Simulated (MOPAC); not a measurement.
**CH3O3Re (SMILES [CH3][Re](=[O])(=[O])=[O]): PM6-D3**

What is the electrostatic solvation energy at fixed shape (COSMO, benzene) of CH3O3Re at PM6-D3? The job is set up through an ASE script.

The calculation is run with MOPAC 23.2.5.

5 further runs of the same task are left out: 1 that didn't finish, 4 set aside as unsound or not needed.

**Experimental background.**

These values describe the free molecule in the gas phase, mostly as the ¹⁸⁷Re isotopologue.

The antisymmetric Re=O stretch (E) has its band origin at 975.9667 ± 0.0003 cm⁻¹, from a combined fit to microwave, FTIR and CO₂-laser data [1]. A jet-cooled quantum cascade laser spectrum centres the band contour at 976.0 cm⁻¹ [3]. The symmetric stretch (A₁) lies near 1004 cm⁻¹ in room-temperature vapour, a centre given for both rhenium isotopologues together [3].

The ground-state rotational constant B is 3466.9648 ± 0.0004 MHz, from microwave spectroscopy in a neon jet [1]. It falls by 3.53 MHz when the antisymmetric stretch is excited [1]. Microwave spectra cannot determine A for this C₃ᵥ molecule; the combined fit gives 3854.0 ± 1.3 MHz in one of two equivalent parameter sets, the other holding A fixed [1]. A is therefore a weaker test of a computed structure than B.

Harmonic frequencies should lie somewhat above the measured fundamentals, and the equilibrium B differs slightly from the ground-state constant through zero-point motion.

The ground-state quadrupole coupling eQq of ¹⁸⁷Re is 716.540 ± 0.002 MHz in one study [1] and 716.573 ± 0.003 MHz in another [3], a difference negligible for electronic-structure work. For ¹⁸⁵Re it is 757.182 ± 0.002 MHz [1]; the isotopic contrast reflects the nuclear moments, not the electronic field gradient. Converting a computed gradient to eQq brings in the uncertainty of the nuclear moment, which far exceeds the spectroscopic one.

With the antisymmetric stretch excited, the ¹⁸⁷Re coupling is 694.78 ± 0.04 MHz in the combined fit [1], 716 ± 3 MHz from partially resolved hyperfine structure in buffer-gas-cooled molecules [2], and 705 ± 44 MHz from CO₂-laser spectra [3]. The later studies conclude that the coupling barely changes with vibration [2][3], which makes the first value doubtful.

Sources

[1] "High resolution spectroscopy of methyltrioxorhenium: towards the observation of parity violation in chiral molecules" (2010, arXiv:1011.0518)
[2] "High-resolution mid-infrared spectroscopy of buffer-gas-cooled methyltrioxorhenium molecules" (2016, arXiv:1607.08741)
[3] "Characterising molecules for fundamental physics: an accurate spectroscopic model of methyltrioxorhenium derived from new infrared and millimetre-wave measurements" (2016, arXiv:1611.01952)

This is context; the session makes no direct comparison.

## (1) Starting point

The species is CH3O3Re (8 atoms), meant as a singlet with charge 0. SMILES: `[CH3][Re](=[O])(=[O])=[O]`. The shape comes from GFN2-xTB, which is rough for such elements, and wasn't checked as a minimum.

Bond lengths: C1–Re2 2.191 Å, Re2–O3 1.653 Å, Re2–O4 1.653 Å, Re2–O5 1.653 Å, C1–H6 1.091 Å, C1–H7 1.091 Å, C1–H8 1.091 Å. Some angles: C1–Re2–O3 95.4°, C1–Re2–O4 95.6°, C1–Re2–O5 95.4°, O3–Re2–O4 119.1°, O3–Re2–O5 119.1°, O4–Re2–O5 119.0°, Re2–C1–H6 109.2°, Re2–C1–H7 109.0°, Re2–C1–H8 109.0°, H6–C1–H7 109.9°.

## (2) A single-point energy at PM6-D3

Input file mol.xyz:

```xyz
8

C     -0.810130    -0.087490     0.616320
Re     0.927690     0.099170    -0.705680
O      1.895910    -0.919170     0.164380
O      0.166550    -0.474210    -2.056370
O      1.097160     1.732520    -0.512270
H     -1.121660    -1.132270     0.653790
H     -0.534360     0.253490     1.614840
H     -1.621160     0.527950     0.225000
```

Input file calc.py:

```python
from ase.calculators.mopac import MOPAC
from ase.io import read

atoms = read("mol.xyz")
calc = MOPAC(label="job", method="PM6-D3", task="1SCF GRADIENTS PULAY PL BONDS ITRY=100 DISP ALLVEC THREADS=1 AUX(PRECISION=6)")
atoms.calc = calc
epot = atoms.get_potential_energy()
print("energy / eV: %.6f" % epot)
print("forces (eV/A):")
for sym, f in zip(atoms.get_chemical_symbols(), atoms.get_forces()):
    print(f"{sym:2s} {f[0]:10.5f} {f[1]:10.5f} {f[2]:10.5f}")
print("heat of formation (kcal/mol): %.4f" % (calc.get_final_heat_of_formation() / 0.0433641153))
```

Run with:

```console
$ export ASE_MOPAC_COMMAND="mopac PREFIX.mop > /dev/null 2>&1"
$ python calc.py
```

Standard output:

```text
energy / eV: -0.805122
forces (eV/A):
C     1.18934    0.12693   -0.91786
Re   -3.54077   -0.35378    2.67479
O     1.75029   -1.11081    0.53112
O    -0.25105   -0.59218   -2.01862
O     0.82186    1.92276   -0.25155
H     0.01211   -0.06232   -0.02202
H     0.04821    0.02654    0.05135
H    -0.02998    0.04285   -0.04722
heat of formation (kcal/mol): -18.5666
```

The calculator wrote job.mop:

```
PM6-D3 1SCF GRADIENTS PULAY PL BONDS ITRY=100 DISP ALLVEC THREADS=1 AUX(PRECISION=6) RELSCF=0.0001 
Title: ASE calculation

 C  -0.81013 1 -0.08749 1 0.61632 1
 Re 0.92769 1 0.09917 1 -0.70568 1
 O  1.89591 1 -0.91917 1 0.16438 1
 O  0.16655 1 -0.47421 1 -2.05637 1
 O  1.09716 1 1.73252 1 -0.51227 1
 H  -1.12166 1 -1.13227 1 0.65379 1
 H  -0.53436 1 0.25349 1 1.61484 1
 H  -1.62116 1 0.52795 1 0.225 1
```

Run time: 0.79 s. Hardware: 1 thread of Intel Xeon Platinum 8259CL at 2.50GHz (Skylake/Cascade Lake), shared host.

## (3) A single-point energy at PM6-D3 (COSMO benzene)

Input file mopac_ase.py:

```python
from ase.calculators.mopac import MOPAC
from ase import Atoms

mol = Atoms(
    ['C', 'Re', 'O', 'O', 'O', 'H', 'H', 'H'],
    positions=[
        [-0.810130, -0.087490, 0.616320],
        [0.927690, 0.099170, -0.705680],
        [1.895910, -0.919170, 0.164380],
        [0.166550, -0.474210, -2.056370],
        [1.097160, 1.732520, -0.512270],
        [-1.121660, -1.132270, 0.653790],
        [-0.534360, 0.253490, 1.614840],
        [-1.621160, 0.527950, 0.225000],
    ],
)
calc = MOPAC(label="job", method="PM6-D3", task="1SCF GRADIENTS ALLVEC BONDS PULAY ITRY=100 PL EPS=2.27 DISP THREADS=1 AUX(PRECISION=6)", charge=0)
mol.calc = calc
energy = mol.get_potential_energy()
print("E =", round(energy, 6), "eV")
print("forces (eV/A):")
for sym, f in zip(mol.get_chemical_symbols(), mol.get_forces()):
    print(f"{sym:2s} {f[0]:10.5f} {f[1]:10.5f} {f[2]:10.5f}")
print("dipole (e A):", mol.get_dipole_moment().round(4))
```

Run with:

```console
$ export ASE_MOPAC_COMMAND="mopac PREFIX.mop > /dev/null 2>&1"
$ python mopac_ase.py
```

Standard output:

```text
E = -1.09453 eV
forces (eV/A):
C     1.23274    0.13126   -0.94894
Re   -3.50453   -0.35369    2.65230
O     1.81130   -1.21910    0.65204
O    -0.36873   -0.65297   -2.13452
O     0.79841    2.08663   -0.20227
H     0.01164   -0.07892   -0.02566
H     0.05727    0.03307    0.06426
H    -0.03810    0.05372   -0.05722
dipole (e A): [-0.2159 -0.0231  0.1668]
```

The calculator wrote job.mop:

```
PM6-D3 1SCF GRADIENTS ALLVEC BONDS PULAY ITRY=100 PL EPS=2.27 DISP THREADS=1 AUX(PRECISION=6) RELSCF=0.0001 
Title: ASE calculation

 C  -0.81013 1 -0.08749 1 0.61632 1
 Re 0.92769 1 0.09917 1 -0.70568 1
 O  1.89591 1 -0.91917 1 0.16438 1
 O  0.16655 1 -0.47421 1 -2.05637 1
 O  1.09716 1 1.73252 1 -0.51227 1
 H  -1.12166 1 -1.13227 1 0.65379 1
 H  -0.53436 1 0.25349 1 1.61484 1
 H  -1.62116 1 0.52795 1 0.225 1
```

Run time: 0.22 s. Hardware: 1 thread of Intel Xeon Platinum 8259CL at 2.50GHz (Skylake/Cascade Lake), shared host.

## (4) Results

At PM6-D3:

```
                                                 quantity           value
                                  gas phase: total energy    -44.97750 Eh
                                 gas phase: dipole moment          1.15 D
                                   gas phase: HOMO energy       -11.19 eV
                                   gas phase: LUMO energy        -1.36 eV
                                 gas phase: HOMO–LUMO gap         9.82 eV
                             gas phase: dispersion energy    -8.72 kJ/mol
     gas phase: heat of formation at this unrelaxed shape  -18.6 kcal/mol
                      gas phase: largest force on an atom      4.452 eV/Å
                             COSMO, benzene: total energy    -44.98814 Eh
                            COSMO, benzene: dipole moment          1.31 D
                              COSMO, benzene: HOMO energy       -11.00 eV
                              COSMO, benzene: LUMO energy        -1.19 eV
                            COSMO, benzene: HOMO–LUMO gap         9.81 eV
                        COSMO, benzene: dispersion energy    -8.72 kJ/mol
COSMO, benzene: heat of formation at this unrelaxed shape  -25.2 kcal/mol
                 COSMO, benzene: largest force on an atom      4.409 eV/Å
         energy change from gas to solvent at fixed shape       -0.289 eV
```

The solvent model (COSMO, benzene) lowers the energy by 0.29 eV (−6.7 kcal/mol) at the same shape. It holds the electrostatic part alone, without cavity or dispersion terms. The largest force (COSMO, benzene) is 4.41 eV/Å: the shape isn't a stationary point for this species at this level. The largest force (gas phase) is 4.45 eV/Å: the shape isn't a stationary point for this species at this level.
